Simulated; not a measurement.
The system is HfO2.

```
Hf O
1.0
     4.81353    0.00000    0.00000
     0.00000    4.81353    0.00000
     0.00000    0.00000    3.20542
Hf O
2 4
Direct
  0.50000 0.50000 0.50000
  0.00000 0.00000 0.00000
  0.80504 0.19496 0.50000
  0.69496 0.69496 0.00000
  0.30504 0.30504 0.00000
  0.19496 0.80504 0.50000
```

Measurements of this composition are mostly on another form, of space group No. 14.

Base run:

| Quantity | Value |
| --- | --- |
| Program | unnamed code |
| Functional | LDA |
| Potentials or basis | built-in PAW |
| Cutoff | 420 eV |
| Density cutoff | 1680 eV |
| k mesh | 6 × 6 × 8 |
| Occupations | fixed |
| Spin | no spin polarisation |

Its results: band gap on the k mesh 3.82 eV, direct; pressure -3.9 GPa; largest force 0.036 eV/Å.

Question: The run is repeated on the same cell with these changes: functional from LDA to r2SCAN; cutoff from 420 eV to 500 eV; density cutoff from 1680 eV to 2000 eV; level from lda to r2scan. What comes out?

Answer: Band gap on the k mesh 4.59 eV, direct; pressure 3.6 GPa; largest force 0.041 eV/Å.

Caveats: spin-orbit coupling is left out, which moves the levels of the heavy elements; the PAW data sets come from PBE, with cores solved anew for the run's functional, which leaves a small shift of forces and pressure.

Not every run made on this cell is shown here.

Wall time of the runs with 6 atoms in the input: LDA band structure, 3.7 s; r2SCAN band structure, 8.1 s. They ran on 2 threads of AMD EPYC 7R13 (Zen 3). Launch command: `dft run input.yaml --threads 2 --pin off --max-ram 29491MiB --backend cpu --events-out ev --progress --plain --runs-dir out`. Each time covers all that its run computed. The hosts were shared, and the program was a development build.
